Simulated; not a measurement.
# Tl: stress in a strained cell

Tl is deformed so: equal xx and yy strain of +2 %. What stress and forces result, by LAPW, PAW and all-electron datasets made for the crystal?

Program: an electronic-structure code. Level of theory: DFT LDA, scalar-relativistic. These are calculated values, not measurements.

### 1 Starting point

It takes space group Im-3m (No. 229, cubic). The conventional cell has a = 3.882 Å, b = 3.882 Å, c = 3.882 Å, α = 90.00°, β = 90.00°, γ = 90.00°. Tl (site symmetry m-3m) has 8 Tl at 3.36 Å as nearest neighbours.

Coordinates:

```cif
data_structure
_symmetry_space_group_name_H-M 'Im-3m'
_symmetry_Int_Tables_number 229
_cell_length_a 3.8820
_cell_length_b 3.8820
_cell_length_c 3.8820
_cell_angle_alpha 90.000
_cell_angle_beta 90.000
_cell_angle_gamma 90.000
_cell_volume 58.50
loop_
_atom_site_label
_atom_site_type_symbol
_atom_site_symmetry_multiplicity
_atom_site_Wyckoff_symbol
_atom_site_fract_x
_atom_site_fract_y
_atom_site_fract_z
_atom_site_occupancy
Tl1 Tl 2 a 0.00000 0.00000 0.00000 1
```

The file gives the conventional cell by its symmetry; the runs use the cell typed in the input.

### 2 After the deformation

Space group Im-3m before, I4/mmm after.

### 3 LAPW, all electrons

Contents of input.yaml:

```yaml
crystal:
  lattice:
    - [-1.97982, 1.97982, 1.941]
    - [1.97982, -1.97982, 1.941]
    - [1.97982, 1.97982, -1.941]
  atoms:
    - { symbol: Tl, position: [0.0, 0.0, 0.0] }
kpoints:
  mp_grid: { grid: [13, 13, 13] }
  band_path:
    path:
      - [0.0, 0.0, 0.0]
      - [0.0, 0.0, 0.5]
      - [-0.5, 0.5, 0.5]
      - [0.0, 0.0, 0.0]
      - [0.4902921953, 0.4902921953, -0.4902921953]
      - [-0.4902921953, 0.5097078047, 0.4902921953]
      - [-0.5, 0.5, 0.5]
      - [0.0, 0.0, 0.5]
      - [0.25, 0.25, 0.25]
    npoints: 5
scf:
  occupations: { method: fermi_dirac, width: 0.05 }
hamiltonian:
  xc: lda
  pseudopotentials: { kind: all_electron, lapw: { basis_error: 0.00025 } }
output:
  forces: true
  stress: true
  eigenvalues: true
```

The run is started by

```console
$ dft run input.yaml --threads 1 --pin off --max-ram 3072MiB --backend cpu --events-out ev --progress --plain --runs-dir out
```

The log of the run (excerpt; [...] marks lines left out):

```text
LAPW: plane waves up to 7.137 Å⁻¹, error target 2.5e-4 eV per atom; small_component_spin mean_spin; Tl in spheres of 1.703 Å, 35 of its electrons in bands, Dirac shells []
[...]
Pseudopotentials: kind: all_electron
Pseudopotential: Tl, LAPW, valence charge 35, Koelling and Harmon's equation, gaussian nucleus
Functional definition: SPW92
[...]
Crystal: 1 atoms, lattice volume = 30.432 Å³
Basis set: ecut = 194.05734932335525 eV, 193 PW (Γ), exchange–correlation at level 2
Bands: 22, of which v1, the nominal top of the filled ones, is band 18 counted from 1 (17 counted from 0)
Symmetry: 16 space group operations
Space group: I4/mmm (ITA 139), of the structure as read, at distance tolerance 3.1e-5 Å
k-points: 196 of 2197
[...]
SCF iter   1: F=—  HF=-550478.871652 eV  |F-HF|=—  |Δ(HF+E_count)|=         —  Δρ=3.82e-3  dr2=3.56e-3  ethr=1.01e-5  ⟨swp⟩=3.8  Hψ=28983  notcnv=0
[...]
SCF iter   7: F=-550478.842664 eV  HF=-550478.842664 eV  |F-HF|=3.34e-8  |Δ(HF+E_count)|=   3.12e-7  Δρ=1.85e-5  dr2=7.96e-8  ethr=4.86e-9  ⟨swp⟩=2.0  Hψ=12652  notcnv=0
[...]
NSCF: frozen V_eff on 41 k-points
SCF converged after 7 iterations
Free energy (F): -550478.842664 eV
[...]
E sigma→0 (E₀):  -550478.839977 eV
Entropy (-TS):   -0.005375 eV (-5.375 meV/atom)
Fermi energy:    14.027574 eV
[...]
--- Forces (eV/Å), atoms counted from 1 ---
  atom   1  Tl    -0.00000000    -0.00000000     0.00000000
[...]
--- Stress (GPa, compression-positive) ---
       -3.376914      -0.000000      -0.000000
       -0.000000      -3.376914       0.000000
       -0.000000       0.000000      -3.667587
  P = ⅓ Tr σ = -3.4738 GPa (-34.738 kbar)
--- Band table (eV; the first three rows and the last of 196) ---
  k-point 0: bands = ["-112.6282", "-96.0279", "-96.0278", "-96.0278", "-96.0277", "-96.0276", "-96.0276", "-96.0275", "-57.7147", "-57.7147", "-57.7143", "2.5479", "2.5710", "2.5710", "2.9297", "2.9522", "4.3938", "24.0951", "24.0951", "24.2670", "26.2238", "26.2238"]
[...]
```

It took 20 s on 1 thread of Arm Neoverse V2, shared host; peak memory 0.41 GiB.

This run gives: pressure -3.47 GPa; no gap.

### 4 PAW with frozen cores

Contents of input.yaml:

```yaml
crystal:
  lattice:
    - [-1.97982, 1.97982, 1.941]
    - [1.97982, -1.97982, 1.941]
    - [1.97982, 1.97982, -1.941]
  atoms:
    - { symbol: Tl, position: [0.0, 0.0, 0.0] }
kpoints:
  mp_grid: { grid: [13, 13, 13] }
scf:
  occupations: { method: fermi_dirac, width: 0.05 }
hamiltonian:
  xc: lda
  pseudopotentials: { kind: paw }
output:
  forces: true
  stress: true
  eigenvalues: true
  efg: { contact_densities: true }
```

The run is started by

```console
$ dft run input.yaml --threads 1 --pin off --max-ram 3072MiB --backend cpu --events-out ev --progress --plain --runs-dir out
```

The log of the run (excerpt; [...] marks lines left out):

```text
Tl: output.efg is read without spin–orbit coupling, which moves field gradients at and beside such atoms by some per cent and up to a factor of two; PAW files take it under magnetization.noncollinear and magnetization.spin_orbit
[...]
Pseudopotentials: kind: paw
Pseudopotential: Tl, paw, valence charge 13, recommended cutoff 420 eV (normal)
[... 1 set-up line as earlier in the session ...]
[...]
Crystal: 1 atoms, lattice volume = 30.432 Å³
Basis set: ecut = 420 eV, 603 PW (Γ)
Bands: 11, of which v1, the nominal top of the filled ones, is band 7 counted from 1 (6 counted from 0)
[... 2 set-up lines as earlier in the session ...]
k-points: 196 of 2197
[...]
SCF iter   1: F=—  HF=-11146.552327 eV  |F-HF|=—  |Δ(HF+E_count)|=         —  Δρ=4.87e-3  dr2=5.69e-3  ethr=1.77e-3  ⟨swp⟩=5.8  Hψ=13958  notcnv=0
[...]
SCF converged after 6 iterations
Free energy (F): -11146.549456 eV
[...]
E sigma→0 (E₀):  -11146.546769 eV
Entropy (-TS):   -0.005374 eV (-5.374 meV/atom)
Fermi energy:    9.119241 eV
[...]
--- Forces (eV/Å), atoms counted from 1 ---
  atom   1  Tl    -0.00000000     0.00000000     0.00000000
[...]
--- Stress (GPa, compression-positive) ---
       -3.382143      -0.000000      -0.000000
       -0.000000      -3.382143       0.000000
       -0.000000       0.000000      -3.673326
  P = ⅓ Tr σ = -3.4792 GPa (-34.792 kbar)
--- PAW observables at the nuclei: V_zz in 10²¹ V/m², potentials from the cell's mean, atoms counted from 1 ---
  atom   1  Tl V_zz =    -0.142888   η = 0.0000   by run symmetry: allowed
            electrostatic potential = -17134.378039 V   contact ρ = 15225313.226342 e/Å³
--- Band table (eV; the first three rows and the last of 196) ---
  k-point 0: bands = ["-2.3618", "-2.3386", "-2.3386", "-1.9801", "-1.9576", "-0.5158", "19.1870", "19.1870", "19.3588", "21.3171", "21.3171"]
[...]
```

Run time: 3.8 s. Hardware: 1 thread of Arm Neoverse V2, shared host; peak memory 0.37 GiB.

Read from it: pressure -3.48 GPa; no gap; Vzz Tl -0.14 (η = 0.00) (10²¹ V/m²).

### 5 Datasets made for this crystal

Edit input.yaml of step 4 so:

```diff
@@ -13,3 +13,3 @@
   xc: lda
-  pseudopotentials: { kind: paw }
+  pseudopotentials: { kind: all_electron, datasets: crystal }
 output:
```

The run is started by

```console
$ dft run input.yaml --threads 1 --pin off --max-ram 3072MiB --backend cpu --events-out ev --progress --plain --runs-dir out
```

The log of the run (excerpt; [...] marks lines left out):

```text
[...]
Tl: output.efg is read without spin–orbit coupling, which moves field gradients at and beside such atoms by some per cent and up to a factor of two; PAW files take it under magnetization.noncollinear and magnetization.spin_orbit
[...]
[... 1 set-up line as earlier in the session ...]
Pseudopotential: Tl, paw, valence charge 13, recommended cutoff 260 eV (normal), Koelling and Harmon's equation, gaussian nucleus
[... 1 set-up line as earlier in the session ...]
[...]
Crystal: 1 atoms, lattice volume = 30.432 Å³
Basis set: ecut = 260 eV, 321 PW (Γ)
Bands: 11, of which v1, the nominal top of the filled ones, is band 7 counted from 1 (6 counted from 0)
[... 2 set-up lines as earlier in the session ...]
k-points: 196 of 2197
[...]
In the spheres:  the bands' charges fall short by 2.0e-6 e at most (sound up to 1e-3)
Fermi energy:    14.027558 eV
[...]
  The terms above E_closure are by the made datasets' own strengths, without shells solved beside the bands.
--- Forces (eV/Å), atoms counted from 1 ---
  atom   1  Tl     0.00000000    -0.00000000    -0.00000000
[...]
--- Stress (GPa, compression-positive) ---
       -3.376977      -0.000000      -0.000000
       -0.000000      -3.376977       0.000000
       -0.000000       0.000000      -3.667736
  P = ⅓ Tr σ = -3.4739 GPa (-34.739 kbar)
--- PAW observables at the nuclei: V_zz in 10²¹ V/m², potentials from the cell's mean, atoms counted from 1 ---
  atom   1  Tl V_zz =    -0.143110   η = 0.0000   by run symmetry: allowed
            electrostatic potential = -17127.837435 V   contact ρ = 15214811.005828 e/Å³
--- Band table (eV; the first three rows and the last of 196) ---
  k-point 0: bands = ["2.5477", "2.5708", "2.5708", "2.9296", "2.9521", "4.3938", "24.0950", "24.0950", "24.2669"]
[...]
```

Wall time 9.8 s (1 thread of Arm Neoverse V2, shared host); peak memory 0.39 GiB.

Result: pressure -3.47 GPa; no gap; Vzz Tl -0.14 (η = 0.00) (10²¹ V/m²).

### 6 Side by side

Stress (GPa, compression positive):

```
          method     xx     yy     zz    yz    xz    xy
            LAPW  -3.38  -3.38  -3.67  0.00  0.00  0.00
             PAW  -3.38  -3.38  -3.67  0.00  0.00  0.00
crystal datasets  -3.38  -3.38  -3.67  0.00  0.00  0.00
```

| method | pressure (GPa) | Vzz Tl (10²¹ V/m²) | SCF cycles, all passes |
| --- | --- | --- | --- |
| LAPW | -3.47 | – | 7 |
| PAW | -3.48 | -0.14 | 6 |
| crystal datasets | -3.47 | -0.14 | 8 |

### 7 Summary of results

```
                                 quantity                                              value
                                 pressure  LAPW -3.47, PAW -3.48, crystal datasets -3.47 GPa
largest shear or deviatoric stress (LAPW)                                           0.19 GPa
```

What this shows: The largest part of the stress beyond the pressure is 0.19 GPa in size, in the zz component. No run of the undeformed cell stands beside it, so the pressure holds what the given cell had before the change. PAW: stress within 0.01 GPa of LAPW. Crystal datasets: stress within 0.01 GPa of LAPW. Spin-orbit coupling is left out, though the cell holds Tl; in elements this heavy it can shift bands and gaps by tenths of an eV.
